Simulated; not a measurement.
# CuO: convergence and cost, part 2 of 2

Aim, for CuO: test the length of the Broyden history, then test the mixing preconditioner.

DFT PBEsol, scalar-relativistic, plane waves, PAW. Earlier steps stand in the parts before.

### Step 7. The sweep of the length of the Broyden history side by side

All start from plain superposed atomic densities. The mixer is switched to Broyden's for this series.

```tsv
length of the Broyden history	converged	SCF cycles	energy above the lowest (meV/atom)	CPU time
1	yes	35	0.00	4.3 min
2	yes	21	0.00	3.1 min
3	yes	17	0.00	2.5 min
5	yes	15	0.00	2.3 min
```

Times: CPU seconds on a shared machine, a rough guide.

Residual dr2 (eV) at cycles 1, 3, 5 and 9:

```tsv
length of the Broyden history	1	3	5	9
1	3.3e+01	2.8e+00	1.1e+00	1.1e-02
2	3.3e+01	2.8e+00	8.4e-01	3.8e-03
3	3.3e+01	2.8e+00	5.6e-01	7.8e-04
5	3.3e+01	2.8e+00	5.6e-01	2.0e-04
```

### Step 8. Mixing preconditioner set to none

File input.yaml:

```yaml
crystal:
  lattice:
    - [2.8795009639, 0.0, 0.0]
    - [0.039072758, 2.8792794796, 0.0]
    - [0.0174953863, 0.0172449008, 5.1763391994]
  atoms:
    - { symbol: Cu, position: [0.5, 0.0, 0.5] }
    - { symbol: Cu, position: [0.0, 0.5, 0.0] }
    - { symbol: O, position: [0.00157603, 0.99832822, 0.2501129] }
    - { symbol: O, position: [0.99842397, 0.00167178, 0.7498871] }
basis:
  ecutwfc: 420
kpoints:
  mp_grid: { grid: [14, 14, 8] }
hamiltonian:
  xc: pbesol
scf:
  occupations: { method: gaussian, width: 0.1 }
  mixing: { preconditioner: none }
  max_iter: 120
  lower_state_search: "off"
  initial_density: { chi_scale: 0, normalization: atom }
output:
  forces: true
  stress: true
  eigenvalues: true
```

Launch:

```sh
dft run input.yaml --threads 1 --pin off --max-ram 2560MiB --backend cpu --events-out ev --progress --plain --runs-dir out
```

The log of the run (excerpt; [...] marks lines left out):

```text
Warning: RAYON_NUM_THREADS=1 ignored (pool sized by the plan → 1); use --threads N
[...]
Pseudopotentials: kind: paw
Pseudopotential: Cu, paw, valence charge 19, recommended cutoff 420 eV (normal), Cu.paw
Pseudopotential: O, paw, valence charge 6, recommended cutoff 420 eV (normal), O.paw
Functional definition: PBEsol
[...]
Crystal: 4 atoms, lattice volume = 42.916 Å³
Basis set: ecut = 420 eV, 827 PW (Γ), exchange–correlation on 40×40×72 points (8 copies of the dense FFT grid, shifted against one another)
Bands: 30, of which v1, the nominal top of the filled ones, is band 25 counted from 1 (24 counted from 0)
Symmetry: 2 space group operations
Space group: P-1 (ITA 2), of the structure as read, at distance tolerance 3.5e-5 Å
k-points: 788 of 1568
[...]
SCF iter   1: F=—  HF=-14302.749328 eV  |F-HF|=—  |Δ(HF+E_count)|=         —  Δρ=3.08e-1  dr2=3.27e1  ethr=3.10e-3  ⟨swp⟩=4.8  Hψ=79092  notcnv=0
[...]
SCF iter  13: F=-14296.550960 eV  HF=-14296.550960 eV  |F-HF|=2.91e-10  |Δ(HF+E_count)|=   3.49e-8  Δρ=1.01e-6  dr2=3.60e-10  ethr=2.00e-10  ⟨swp⟩=6.0  Hψ=84079  notcnv=0
[...]
SCF converged after 13 iterations
Free energy (F): -14296.550960 eV
[...]
E sigma→0 (E₀):  -14296.544534 eV
Entropy (-TS):   -0.012854 eV (-3.213 meV/atom)
Fermi energy:    11.289068 eV
[...]
--- Forces (eV/Å), atoms counted from 1 ---
  atom   1  Cu     0.00000000     0.00000000     0.00000000
  atom   2  Cu     0.00000000     0.00000000     0.00000000
  atom   3  O     -0.00543328     0.00692691    -0.00893873
  atom   4  O      0.00543328    -0.00692691     0.00893873
[...]
--- Stress (GPa, compression-positive) ---
       -0.763651      -0.091283      -0.015477
       -0.091283      -0.800944      -0.003362
       -0.015477      -0.003362      -4.573398
  P = ⅓ Tr σ = -2.0460 GPa (-20.460 kbar)
--- Band table (eV; the first three rows and the last of 788) ---
[...]
```

It took 2 min on 1 thread of Intel Xeon at 2.50GHz (Skylake/Cascade Lake), shared host; peak memory 0.9 GiB.

This run gives -3574.1361 eV/atom at zero smearing, pressure -2.05 GPa, largest force 0.013 eV/Å and no gap on the mesh.

### Step 9. Mixing preconditioner set to kerker

Edit input.yaml of step 8 so:

```diff
@@ -18,3 +18,3 @@
   occupations: { method: gaussian, width: 0.1 }
-  mixing: { preconditioner: none }
+  mixing: { preconditioner: kerker }
   max_iter: 120
```

Launch:

```sh
dft run input.yaml --threads 1 --pin off --max-ram 2560MiB --backend cpu --events-out ev --progress --plain --runs-dir out
```

The log of the run (excerpt; [...] marks lines left out):

```text
Warning: RAYON_NUM_THREADS=1 ignored (pool sized by the plan → 1); use --threads N
[...]
[... 4 set-up lines as earlier in the session ...]
[...]
Crystal: 4 atoms, lattice volume = 42.916 Å³
Basis set: ecut = 420 eV, 827 PW (Γ), exchange–correlation on 40×40×72 points (8 copies of the dense FFT grid, shifted against one another)
Bands: 30, of which v1, the nominal top of the filled ones, is band 25 counted from 1 (24 counted from 0)
[... 2 set-up lines as earlier in the session ...]
k-points: 788 of 1568
[...]
SCF iter   1: F=—  HF=-14302.749328 eV  |F-HF|=—  |Δ(HF+E_count)|=         —  Δρ=3.08e-1  dr2=3.27e1  ethr=3.10e-3  ⟨swp⟩=4.8  Hψ=79092  notcnv=0
[...]
SCF iter  13: F=-14296.550960 eV  HF=-14296.550960 eV  |F-HF|=6.98e-8  |Δ(HF+E_count)|=   7.80e-8  Δρ=1.38e-5  dr2=6.70e-8  ethr=2.00e-10  ⟨swp⟩=3.0  Hψ=87724  notcnv=0
[...]
SCF converged after 13 iterations
Free energy (F): -14296.550960 eV
[...]
E sigma→0 (E₀):  -14296.544533 eV
Entropy (-TS):   -0.012854 eV (-3.213 meV/atom)
Fermi energy:    11.288985 eV
[...]
--- Forces (eV/Å), atoms counted from 1 ---
  atom   1  Cu     0.00000000     0.00000000     0.00000000
  atom   2  Cu     0.00000000     0.00000000     0.00000000
  atom   3  O     -0.00543472     0.00692700    -0.00909092
  atom   4  O      0.00543472    -0.00692700     0.00909092
[...]
--- Stress (GPa, compression-positive) ---
       -0.762220      -0.091302      -0.015479
       -0.091302      -0.802422      -0.003353
       -0.015479      -0.003353      -4.573703
  P = ⅓ Tr σ = -2.0461 GPa (-20.461 kbar)
--- Band table (eV; the first three rows and the last of 788) ---
[...]
```

It took 2.3 min on 1 thread of Intel Xeon at 2.50GHz (Skylake/Cascade Lake), shared host; peak memory 0.9 GiB.

Read-out: -3574.1361 eV/atom at zero smearing, pressure -2.05 GPa, largest force 0.013 eV/Å and no gap on the mesh.

### Step 10. Mixing preconditioner: kerker-dos

Edit input.yaml of step 9 so:

```diff
@@ -18,3 +18,3 @@
   occupations: { method: gaussian, width: 0.1 }
-  mixing: { preconditioner: kerker }
+  mixing: { preconditioner: kerker_dos }
   max_iter: 120
```

Launch:

```sh
dft run input.yaml --threads 1 --pin off --max-ram 2560MiB --backend cpu --events-out ev --progress --plain --runs-dir out
```

The log of the run (excerpt; [...] marks lines left out):

```text
Warning: RAYON_NUM_THREADS=1 ignored (pool sized by the plan → 1); use --threads N
[...]
[... 4 set-up lines as earlier in the session ...]
[...]
Crystal: 4 atoms, lattice volume = 42.916 Å³
Basis set: ecut = 420 eV, 827 PW (Γ), exchange–correlation on 40×40×72 points (8 copies of the dense FFT grid, shifted against one another)
Bands: 30, of which v1, the nominal top of the filled ones, is band 25 counted from 1 (24 counted from 0)
[... 2 set-up lines as earlier in the session ...]
k-points: 788 of 1568
[...]
SCF iter   1: F=—  HF=-14302.749328 eV  |F-HF|=—  |Δ(HF+E_count)|=         —  Δρ=3.08e-1  dr2=3.27e1  ethr=3.10e-3  ⟨swp⟩=4.8  Hψ=79092  notcnv=0
[...]
SCF iter  15: F=-14296.550960 eV  HF=-14296.550960 eV  |F-HF|=6.60e-10  |Δ(HF+E_count)|=   1.46e-8  Δρ=1.26e-5  dr2=7.68e-8  ethr=2.00e-10  ⟨swp⟩=4.4  Hψ=91183  notcnv=0
[...]
SCF converged after 15 iterations
Free energy (F): -14296.550960 eV
[...]
E sigma→0 (E₀):  -14296.544534 eV
Entropy (-TS):   -0.012854 eV (-3.213 meV/atom)
Fermi energy:    11.289004 eV
[...]
--- Forces (eV/Å), atoms counted from 1 ---
  atom   1  Cu     0.00000000     0.00000000     0.00000000
  atom   2  Cu     0.00000000     0.00000000     0.00000000
  atom   3  O     -0.00543445     0.00692895    -0.00893397
  atom   4  O      0.00543445    -0.00692895     0.00893397
[...]
--- Stress (GPa, compression-positive) ---
       -0.763788      -0.091275      -0.015476
       -0.091275      -0.800080      -0.003366
       -0.015476      -0.003366      -4.573713
  P = ⅓ Tr σ = -2.0459 GPa (-20.459 kbar)
--- Band table (eV; the first three rows and the last of 788) ---
[...]
```

Wall time 2.2 min (1 thread of Intel Xeon at 2.50GHz (Skylake/Cascade Lake), shared host); peak memory 0.9 GiB.

Result: -3574.1361 eV/atom at zero smearing, pressure -2.05 GPa, largest force 0.013 eV/Å and no gap on the mesh.

### Step 11. Mixing preconditioner set to local-kerker

Edit input.yaml of step 10 so:

```diff
@@ -18,3 +18,3 @@
   occupations: { method: gaussian, width: 0.1 }
-  mixing: { preconditioner: kerker_dos }
+  mixing: { preconditioner: local_kerker }
   max_iter: 120
```

Launch:

```sh
dft run input.yaml --threads 1 --pin off --max-ram 2560MiB --backend cpu --events-out ev --progress --plain --runs-dir out
```

The log of the run (excerpt; [...] marks lines left out):

```text
Warning: RAYON_NUM_THREADS=1 ignored (pool sized by the plan → 1); use --threads N
[...]
[... 4 set-up lines as earlier in the session ...]
[...]
Crystal: 4 atoms, lattice volume = 42.916 Å³
Basis set: ecut = 420 eV, 827 PW (Γ), exchange–correlation on 40×40×72 points (8 copies of the dense FFT grid, shifted against one another)
Bands: 30, of which v1, the nominal top of the filled ones, is band 25 counted from 1 (24 counted from 0)
[... 2 set-up lines as earlier in the session ...]
k-points: 788 of 1568
[...]
SCF iter   1: F=—  HF=-14302.749328 eV  |F-HF|=—  |Δ(HF+E_count)|=         —  Δρ=3.08e-1  dr2=3.27e1  ethr=3.10e-3  ⟨swp⟩=4.8  Hψ=79092  notcnv=0
[...]
SCF iter  12: F=-14296.550960 eV  HF=-14296.550960 eV  |F-HF|=2.06e-9  |Δ(HF+E_count)|=   1.80e-8  Δρ=3.45e-6  dr2=3.45e-9  ethr=2.00e-10  ⟨swp⟩=5.6  Hψ=77608  notcnv=0
[...]
SCF converged after 12 iterations
Free energy (F): -14296.550960 eV
[...]
E sigma→0 (E₀):  -14296.544534 eV
Entropy (-TS):   -0.012854 eV (-3.213 meV/atom)
Fermi energy:    11.289064 eV
[...]
--- Forces (eV/Å), atoms counted from 1 ---
  atom   1  Cu     0.00000000     0.00000000     0.00000000
  atom   2  Cu     0.00000000     0.00000000     0.00000000
  atom   3  O     -0.00543341     0.00692679    -0.00896815
  atom   4  O      0.00543341    -0.00692679     0.00896815
[...]
--- Stress (GPa, compression-positive) ---
       -0.763360      -0.091289      -0.015478
       -0.091289      -0.801216      -0.003362
       -0.015478      -0.003362      -4.573430
  P = ⅓ Tr σ = -2.0460 GPa (-20.460 kbar)
--- Band table (eV; the first three rows and the last of 788) ---
[...]
```

It took 1.9 min on 1 thread of Intel Xeon at 2.50GHz (Skylake/Cascade Lake), shared host; peak memory 0.9 GiB.

Read-out: -3574.1361 eV/atom at zero smearing, pressure -2.05 GPa, largest force 0.013 eV/Å and no gap on the mesh.

### Step 12. What the mixing preconditioner changes

Each run starts from the atoms' densities, without the program's better default start.

```tsv
mixing preconditioner	converged	SCF cycles	energy above the lowest (meV/atom)	CPU time
none	yes	13	0.00	2 min
kerker	yes	13	0.00	2.3 min
kerker-dos	yes	15	0.00	2.3 min
local-kerker	yes	12	0.00	1.9 min
```

CPU times come from a shared host, so they are rough.

Residual dr2 (eV) at cycles 1, 3, 5 and 9:

```tsv
mixing preconditioner	1	3	5	9
none	3.3e+01	4.9e+00	4.1e+00	5.8e-05
kerker	3.3e+01	1.7e+00	1.2e+00	5.8e-05
kerker-dos	3.3e+01	4.0e+00	4.6e+00	1.2e-03
local-kerker	3.3e+01	1.5e+00	1.1e+00	1.1e-06
```

### Step 13. Results

This closing draws on all 2 parts.

| quantity | value |
| --- | --- |
| fewest cycles, length of the Broyden history | 15 with 5 |
| fewest cycles, mixing preconditioner | 12 with local-kerker |

In words: For the length of the Broyden history, the fewest cycles, 15, come with 5; the most, 35, with 1. All converged runs end on the same energy: here the setting changes the path, not the answer. For the mixing preconditioner, the fewest cycles, 12, come with local-kerker; the most, 15, with kerker-dos. The converged energies agree, as they must where the state is the same. Spin polarisation is off in the runs that give these values; a magnetic solution could lie lower.
